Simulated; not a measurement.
# HF on a Si(100) slab cut from the Fd-3m phase: a line through an energy map

Aim: follow the energy of HF on a Si(100) slab cut from the Fd-3m phase (16 atoms of substrate and one adsorbate in a 2 × 2 cell) along one coordinate, height of the HF axis above the plane of Si13, with the other held at distance F17-H18 = 1.099 Å.

Computed with an electronic-structure code (DFT PBE, scalar-relativistic, plane waves, PAW, unless a step's input says otherwise).

14 further runs of the same task are left out: 2 that didn't finish, 12 set aside as unsound or not needed.

### Step 1. The starting structure

The structure is monoclinic, space group Pm (No. 6). Conventional cell: a = 7.735 Å, b = 7.735 Å, c = 22.112 Å, α = 90.00°, β = 90.00°, γ = 90.00°. Around Si (site symmetry m) lie 2 Si at 2.37 Å. Si (site symmetry 1) has 4 Si at 2.37 to 2.39 Å as nearest neighbours. Around Si (site symmetry 1) lie 4 Si at 2.35 to 2.39 Å. Only part of the 14 independent sites is listed.

As a file:

```cif
data_structure
_symmetry_space_group_name_H-M 'P 1'
_symmetry_Int_Tables_number 1
_cell_length_a 7.7354
_cell_length_b 7.7354
_cell_length_c 22.1119
_cell_angle_alpha 90.000
_cell_angle_beta 90.000
_cell_angle_gamma 90.000
_cell_volume 1323.10
loop_
_atom_site_label
_atom_site_type_symbol
_atom_site_fract_x
_atom_site_fract_y
_atom_site_fract_z
_atom_site_occupancy
Si1 Si 0.00000 0.25000 0.18090 1
Si2 Si 0.00000 0.75000 0.18090 1
Si3 Si 0.50000 0.25000 0.18090 1
Si4 Si 0.50000 0.75000 0.18090 1
Si5 Si 0.00000 0.00000 0.24274 1
Si6 Si 0.00000 0.50000 0.24274 1
Si7 Si 0.50000 0.00000 0.24274 1
Si8 Si 0.50000 0.50000 0.24274 1
Si9 Si 0.25000 0.00000 0.30620 1
Si10 Si 0.25000 0.50000 0.30620 1
Si11 Si 0.75000 0.00000 0.30620 1
Si12 Si 0.75000 0.50000 0.30620 1
Si13 Si 0.25000 0.25000 0.36686 1
Si14 Si 0.25000 0.75000 0.36686 1
Si15 Si 0.75000 0.25000 0.36686 1
Si16 Si 0.75000 0.75000 0.36686 1
F1 F 0.17896 0.25000 0.41751 1
H1 H 0.32104 0.25000 0.41751 1
```

This is the geometry of the first run shown, built on a cell relaxed beforehand with the same method.

### Step 2. Plan of the line

Atoms count from 1 in the order of the input.

HF lies flat over one site of a rigid substrate while its bond length and height are varied.

First coordinate, distance F17-H18: 8 values from 0.830 to 2.830 Å. Second coordinate, height of the HF axis above the plane of Si13: 8 values from 0.80 to 3.60 Å.

Nothing else is relaxed. Points are written as (first, second).

### Step 3. Grid point (1.099 Å, 1.12 Å)

A dipole layer in the vacuum cancels the field that periodic copies would set up if the slab's two faces differ.

input.yaml

```yaml
crystal:
  lattice:
    - [7.7354122308, 0.0, 0.0]
    - [0.0, 7.7354122308, 0.0]
    - [0.0, 0.0, 22.1119220869]
  atoms:
    - { symbol: Si, position: [0.0, 0.25, 0.1808978878] }
    - { symbol: Si, position: [0.0, 0.75, 0.1808978878] }
    - { symbol: Si, position: [0.5, 0.25, 0.1808978878] }
    - { symbol: Si, position: [0.5, 0.75, 0.1808978878] }
    - { symbol: Si, position: [0.0, 0.0, 0.2427396673] }
    - { symbol: Si, position: [0.0, 0.5, 0.2427396673] }
    - { symbol: Si, position: [0.5, 0.0, 0.2427396673] }
    - { symbol: Si, position: [0.5, 0.5, 0.2427396673] }
    - { symbol: Si, position: [0.25, 0.0, 0.3062012269] }
    - { symbol: Si, position: [0.25, 0.5, 0.3062012269] }
    - { symbol: Si, position: [0.75, 0.0, 0.3062012269] }
    - { symbol: Si, position: [0.75, 0.5, 0.3062012269] }
    - { symbol: Si, position: [0.25, 0.25, 0.3668573928] }
    - { symbol: Si, position: [0.25, 0.75, 0.3668573928] }
    - { symbol: Si, position: [0.75, 0.25, 0.3668573928] }
    - { symbol: Si, position: [0.75, 0.75, 0.3668573928] }
    - { symbol: F, position: [0.1789630619, 0.25, 0.4175088014] }
    - { symbol: H, position: [0.3210369381, 0.25, 0.4175088014] }
basis:
  ecutwfc: 420
kpoints:
  mp_grid: { grid: [4, 4, 1] }
hamiltonian:
  xc: pbe
scf:
  occupations: { method: gaussian, width: 0.05 }
output:
  forces: true
  eigenvalues: true
efield:
  axis: 3
  dipole_correction: true
  ramp_width: 0.04
```

Command:

```bash
> dft run input.yaml --threads 1 --pin off --max-ram 3072MiB --backend cpu --events-out ev --progress --plain --runs-dir out
```

Log, cut to the lines that bear on the results:

```text
Warning: RAYON_NUM_THREADS=1 ignored (pool sized by the plan → 1); use --threads N
[...]
Pseudopotentials: kind: paw
Pseudopotential: Si, paw, valence charge 4, recommended cutoff 420 eV (normal), Si.paw
Pseudopotential: F, paw, valence charge 7, recommended cutoff 420 eV (normal), F.paw
Pseudopotential: H, paw, valence charge 1, recommended cutoff 420 eV (normal), H.paw
Functional definition: PBE
[...]
Crystal: 18 atoms, lattice volume = 1323.102 Å³
Basis set: ecut = 420 eV, 25797 PW (Γ), exchange–correlation on 108×108×300 points (8 copies of the dense FFT grid, shifted against one another)
Bands: 54, of which v1, the nominal top of the filled ones, is band 36 counted from 1 (35 counted from 0)
Symmetry: 2 space group operations
[...]
Fermi energy:    -2.214245 eV
Dipole field:    D = 0.025576 V/Å  (p = 0.187006 e·Å, saw-weighted, corrected)
Work function:   Φ+ = 4.7546 eV   Φ− = 5.3201 eV
Levels:          The Fermi level and band energies are counted from a zero that moves with the ramp; work functions are not
[...]
--- Forces (eV/Å), atoms counted from 1 ---
  atom   1  Si     0.11345377     0.00000000     0.26012034
  atom   2  Si    -0.16936033     0.00000000     0.12159030
  atom   3  Si    -0.12739660     0.00000000     0.22806739
  atom   4  Si     0.19409972     0.00000000     0.06781109
  atom   5  Si    -0.01888923    -0.15634424    -0.20989570
  atom   6  Si    -0.01888923     0.15634424    -0.20989570
  atom   7  Si    -0.10057115    -0.05615050    -0.11024982
  atom   8  Si    -0.10057115     0.05615050    -0.11024982
[...]
--- Band table (eV; the first three rows and the last of 9) ---
[...]
```

Wall time 16 s (1 thread of AMD EPYC 9R45 (Zen 5), shared host); peak memory 1.3 GiB.

This gives work function 4.75 eV (top face), 5.32 eV (bottom face); dipole along +c 0.187 e·Å per cell.

### Step 4. Grid point (1.099 Å, 1.76 Å)

Edit input.yaml of step 3 so:

```diff
@@ -22,4 +22,4 @@
     - { symbol: Si, position: [0.75, 0.75, 0.3668573928] }
-    - { symbol: F, position: [0.1789630619, 0.25, 0.4175088014] }
-    - { symbol: H, position: [0.3210369381, 0.25, 0.4175088014] }
+    - { symbol: F, position: [0.1789630619, 0.25, 0.4464524634] }
+    - { symbol: H, position: [0.3210369381, 0.25, 0.4464524634] }
 basis:
```

Command:

```bash
> dft run input.yaml --threads 1 --pin off --max-ram 3072MiB --backend cpu --events-out ev --progress --plain --runs-dir out
```

Log:

```text
Warning: RAYON_NUM_THREADS=1 ignored (pool sized by the plan → 1); use --threads N
Engine: dft, x86_64-unknown-linux-gnu
[... 5 set-up lines as earlier in the session ...]
  parameter kappa = 0.804
  parameter beta = 0.06672455060314922
  exchange = pbe_x(kappa = kappa, mu = beta*pi^2/3)
  correlation = pbe_c(beta = beta)
Crystal: 18 atoms, lattice volume = 1323.102 Å³
Basis set: ecut = 420 eV, 25797 PW (Γ), exchange–correlation on 108×108×300 points (8 copies of the dense FFT grid, shifted against one another)
Bands: 54, of which v1, the nominal top of the filled ones, is band 36 counted from 1 (35 counted from 0)
[... 1 set-up line as earlier in the session ...]
Space group: Pm (ITA 6), of the structure as read, at distance tolerance 1.1e-4 Å
k-points: 9 of 16 (time reversal used)
Non-local potential: Si, projectors of the file, l = 0: 2, l = 1: 2, l = 2: 2
Non-local potential: F, projectors of the file, l = 0: 2, l = 1: 2, l = 2: 1
Non-local potential: H, projectors of the file, l = 0: 2, l = 1: 1
PAW form: soft (Blöchl's): semilocal exchange-correlation on the pseudo side does not see the compensation charge
PAW one-centre angular grid: Si, 110 points (default); XC on 64 Gauss nodes
PAW one-centre angular grid: F, 110 points (default); XC on 64 Gauss nodes
PAW one-centre angular grid: H, 110 points (default); XC on 64 Gauss nodes
Initial density: superposition of atomic densities (neutral atoms: chi_scale 0, normalization atom), corrected by the library's trained network
Initial wavefunctions: pseudopotential atomic-orbital guess
Functional: x = pbe(κ = 0.804, μ = 0.2195149727645171), c = pbe(β = 0.06672455060314922)
SCF iter   1: F=—  HF=-10981.614244 eV  |F-HF|=—  |Δ(HF+E_count)|=         —  Δρ=3.10e-3  dr2=2.78e-1  ethr=1.77e-3  p=0.260 e·Å  D=3.56e-2 V/Å  ΔV_dip=-0.79 eV  dr2_dipole=3.52e-2  V_vac-E_F(+/−)=4.53/5.31 eV  ⟨swp⟩=9.4  Hψ=2803  notcnv=0  defer=24
efield: sawtooth ramp at fractional position 0.7937 (placed from the atoms, in the widest stretch of the axis that holds none; the zero of the levels goes with the place), width 0.0400; the density the first Hamiltonian is built on has a dipole p = 0.260 e·Å; the dipole correction subtracts the counter field D = 3.56e-2 V/Å, which shifts the + side's vacuum level by -0.79 eV against the − side's; the planar-averaged density in the ramp window peaks in size at 8.0e-6 e/Å³
preconditioner: auto → LDOS  [metal: Δε(μ)=0.031 eV  Ē_g=7.070 eV  σ=0.050 eV  W_gap=0.34  n_scr=102 (ndim 8)  ℏωp=8.5 eV  f_vac=0.606  D(μ)=9.70/eV (n_scr^D=32)  β→1.0]
SCF iter   2: F=—  HF=-10981.587067 eV  |F-HF|=—  |Δ(HF+E_count)|=   2.72e-2  Δρ=2.25e-3  dr2=1.28e-1  ethr=3.86e-4  p=0.190 e·Å  D=2.60e-2 V/Å  ΔV_dip=-0.57 eV  dr2_dipole=1.28e-3  V_vac-E_F(+/−)=4.77/5.34 eV  ⟨swp⟩=3.0  Hψ=954  notcnv=0  defer=99
SCF iter   3: F=—  HF=-10981.579997 eV  |F-HF|=—  |Δ(HF+E_count)|=   7.07e-3  Δρ=4.78e-4  dr2=7.87e-3  ethr=1.78e-4  p=0.200 e·Å  D=2.74e-2 V/Å  ΔV_dip=-0.61 eV  dr2_dipole=7.68e-4  V_vac-E_F(+/−)=4.73/5.33 eV  ⟨swp⟩=2.6  Hψ=741  notcnv=0  defer=100
SCF iter   4: F=—  HF=-10981.579775 eV  |F-HF|=—  |Δ(HF+E_count)|=   2.23e-4  Δρ=1.39e-4  dr2=6.78e-4  ethr=1.09e-5  p=0.193 e·Å  D=2.63e-2 V/Å  ΔV_dip=-0.58 eV  dr2_dipole=2.95e-5  V_vac-E_F(+/−)=4.75/5.33 eV  ⟨swp⟩=2.7  Hψ=875  notcnv=0  defer=97
SCF iter   5: F=—  HF=-10981.579793 eV  |F-HF|=—  |Δ(HF+E_count)|=   1.85e-5  Δρ=4.55e-5  dr2=7.62e-5  ethr=9.42e-7  p=0.191 e·Å  D=2.62e-2 V/Å  ΔV_dip=-0.58 eV  dr2_dipole=4.92e-7  V_vac-E_F(+/−)=4.75/5.33 eV  ⟨swp⟩=2.0  Hψ=590  notcnv=0  defer=97
SCF iter   6: F=—  HF=-10981.579999 eV  |F-HF|=—  |Δ(HF+E_count)|=   2.06e-4  Δρ=1.55e-5  dr2=1.11e-5  ethr=1.06e-7  p=0.191 e·Å  D=2.61e-2 V/Å  ΔV_dip=-0.58 eV  dr2_dipole=1.42e-6  V_vac-E_F(+/−)=4.75/5.33 eV  ⟨swp⟩=2.0  Hψ=619  notcnv=0  defer=97
SCF iter   7: F=—  HF=-10981.580004 eV  |F-HF|=—  |Δ(HF+E_count)|=   5.33e-6  Δρ=5.07e-6  dr2=8.23e-7  ethr=1.54e-8  p=0.191 e·Å  D=2.61e-2 V/Å  ΔV_dip=-0.58 eV  dr2_dipole=5.27e-10  V_vac-E_F(+/−)=4.76/5.33 eV  ⟨swp⟩=2.1  Hψ=679  notcnv=0  defer=97
SCF iter   8: F=—  HF=-10981.580005 eV  |F-HF|=—  |Δ(HF+E_count)|=   1.07e-6  Δρ=1.76e-6  dr2=1.28e-7  ethr=1.39e-10  p=0.191 e·Å  D=2.61e-2 V/Å  ΔV_dip=-0.58 eV  dr2_dipole=1.65e-8  V_vac-E_F(+/−)=4.76/5.33 eV  ⟨swp⟩=18.2  Hψ=3350  notcnv=0
SCF iter   9: F=-10981.580005 eV  HF=-10981.580005 eV  |F-HF|=6.07e-8  |Δ(HF+E_count)|=   6.28e-8  Δρ=5.48e-7  dr2=1.07e-8  ethr=1.39e-10  p=0.191 e·Å  D=2.61e-2 V/Å  ΔV_dip=-0.58 eV  dr2_dipole=5.42e-10  V_vac-E_F(+/−)=4.76/5.33 eV  ⟨swp⟩=4.9  Hψ=1594  notcnv=0
SCF 1 converged in 9 iterations: F = -10981.580005 eV  dr2 = 1.07e-8
SCF converged after 9 iterations
Free energy (F): -10981.580005 eV
Harris-Foulkes:  -10981.580005 eV  (|F-HF|=6.07e-8)
Internal energy: -10981.568769 eV  (E = F + TS)
E sigma→0 (E₀):  -10981.574387 eV
Entropy (-TS):   -0.011236 eV (-0.624 meV/atom)
Fermi energy:    -2.212636 eV
Dipole field:    D = 0.026077 V/Å  (p = 0.190673 e·Å, saw-weighted, corrected)
Work function:   Φ+ = 4.7553 eV   Φ− = 5.3319 eV
Levels:          The Fermi level and band energies are counted from a zero that moves with the ramp; work functions are not
--- Per-component energies (eV) ---
  E_band       = -539.237946
  E_kinetic    = 825.219652
  E_local      = -15702.924990  (includes V_loc(G=0)·N_el)
  E_nonlocal   = 490.071301
  E_hartree    = 7389.719281
  E_xc         = -950.785454
  E_vxc        = -832.391257  (∫ρ·V_xc dr)
  E_paw        = -8398.461450  (= ΣΔE_a)
  E_vpaw       = -99.499900  (= ΣTr[D̂ρ^β])
  E_aug_tail   = 0.001312  (compensation charges beyond the density's cutoff)
  E_efield     = 0.002486  (sawtooth field / dipole correction)
  E_vefield    = 0.850200  (∫n·V_field dr)
  E_ewald      = 5365.589092
  E_smearing   = -0.011236  (= −TS)
  E_closure    = 0.000000  (closes the sum)
  Σ components = -10981.580005   (vs F -10981.580005, Δ=0.00e0)
--- Forces (eV/Å), atoms counted from 1 ---
  atom   1  Si     0.07509502     0.00000000     0.21899065
  atom   2  Si    -0.06666150     0.00000000     0.14309492
  atom   3  Si    -0.03294854     0.00000000     0.16136523
  atom   4  Si     0.10763503     0.00000000     0.09391278
  atom   5  Si    -0.02549861    -0.10101867    -0.21935604
  atom   6  Si    -0.02549861     0.10101867    -0.21935604
  atom   7  Si    -0.12798787     0.05332374    -0.09201847
  atom   8  Si    -0.12798787    -0.05332374    -0.09201847
  atom   9  Si    -0.19911941    -0.29453868     0.16555167
  atom  10  Si    -0.19911941     0.29453868     0.16555167
  atom  11  Si    -0.04404305    -0.08622213     0.05120864
  atom  12  Si    -0.04404305     0.08622213     0.05120864
  atom  13  Si     1.43426810     0.00000000    -1.58630578
  atom  14  Si    -0.02134181     0.00000000     0.06801728
  atom  15  Si    -0.28057884     0.00000000     0.07934026
  atom  16  Si     0.05701484     0.00000000    -0.00141798
  atom  17  F     -0.62326654     0.00000000     1.20480141
  atom  18  H      0.14410504     0.00000000    -0.19256826
  max |Σ_I F_I| component: 2.29e-5 eV/Å
--- Band table (eV; the first three rows and the last of 9) ---
  k-point 0: bands = ["-29.4849", "-13.0983", "-12.6879", "-11.8228", "-11.6352", "-11.3328", "-11.2075", "-10.6835", "-9.7988", "-9.6804", "-9.5917", "-9.4792", "-8.9571", "-8.7538", "-8.6958", "-8.0632", "-7.5284", "-7.2771", "-7.1204", "-5.1537", "-5.1032", "-4.4269", "-4.1942", "-4.0579", "-3.9818", "-3.8394", "-3.6648", "-3.5476", "-3.4932", "-3.2584", "-3.1980", "-3.1868", "-3.0434", "-2.7967", "-2.2911", "-2.1449", "-1.9837", "-1.8281", "-1.4999", "-1.1961", "-0.8596", "-0.4794", "-0.3480", "-0.0666", "0.2323", "0.4321", "0.4378", "0.4758", "0.5093", "0.5893", "0.6668", "1.0102", "1.3410", "1.4290"]
  k-point 1: bands = ["-29.4849", "-12.9874", "-12.6751", "-12.0324", "-11.7264", "-11.1966", "-11.1064", "-10.5994", "-10.1931", "-10.1571", "-9.6430", "-9.4518", "-9.1641", "-8.1046", "-8.0812", "-7.6485", "-7.2568", "-7.2195", "-7.0701", "-5.3200", "-5.2706", "-4.9718", "-4.8074", "-4.3508", "-4.2476", "-4.1666", "-3.8872", "-3.3426", "-3.2834", "-3.2104", "-3.1208", "-3.0916", "-3.0349", "-2.8434", "-2.5025", "-2.4083", "-2.1886", "-1.8253", "-1.6371", "-1.3304", "-0.7640", "-0.2423", "0.0582", "0.1787", "0.2988", "0.4907", "0.7956", "0.9521", "1.0237", "1.1009", "1.4919", "1.6239", "1.6265", "1.6408"]
  k-point 2: bands = ["-29.4849", "-12.8193", "-12.5220", "-12.5098", "-11.6717", "-10.9174", "-10.8066", "-10.7805", "-10.7014", "-10.3055", "-10.0354", "-9.5492", "-8.3266", "-8.1999", "-7.4367", "-7.4028", "-7.3795", "-7.1849", "-5.8350", "-5.7567", "-5.2794", "-5.2190", "-5.1859", "-5.1552", "-5.0918", "-5.0901", "-3.6546", "-3.6345", "-3.0643", "-2.8873", "-2.8762", "-2.8442", "-2.8329", "-2.6683", "-2.3472", "-2.3403", "-2.2323", "-2.1843", "-2.1728", "-1.6699", "-0.4594", "-0.4149", "0.0479", "0.0847", "0.5148", "0.6305", "0.7762", "1.2320", "1.5558", "1.7307", "1.8147", "1.8487", "2.0520", "2.1253"]
  k-point 8: bands = ["-29.4849", "-12.7790", "-12.2197", "-12.0672", "-12.0234", "-12.0104", "-11.3966", "-10.2601", "-10.2163", "-10.1870", "-9.8838", "-9.5425", "-8.0182", "-7.9845", "-7.9655", "-7.7288", "-6.3342", "-6.3054", "-6.2964", "-6.1818", "-5.2019", "-5.1799", "-5.1111", "-5.1102", "-5.0434", "-5.0338", "-5.0216", "-4.9339", "-2.9484", "-2.7677", "-2.7375", "-2.6931", "-2.5290", "-2.5129", "-2.4810", "-2.3373", "-1.7311", "-1.6295", "-1.6098", "-1.4708", "-1.2893", "-1.2524", "-1.2434", "-0.8779", "0.8741", "1.7068", "1.7230", "1.7755", "1.9900", "2.1977", "2.2503", "2.2953", "2.3023", "2.3426"]
```

Run time: 18 s. Hardware: 1 thread of AMD EPYC 9R45 (Zen 5), shared host; peak memory 1.3 GiB.

This gives work function 4.76 eV (top face), 5.33 eV (bottom face); dipole along +c 0.191 e·Å per cell.

(Part 1 of 3 ends here.)
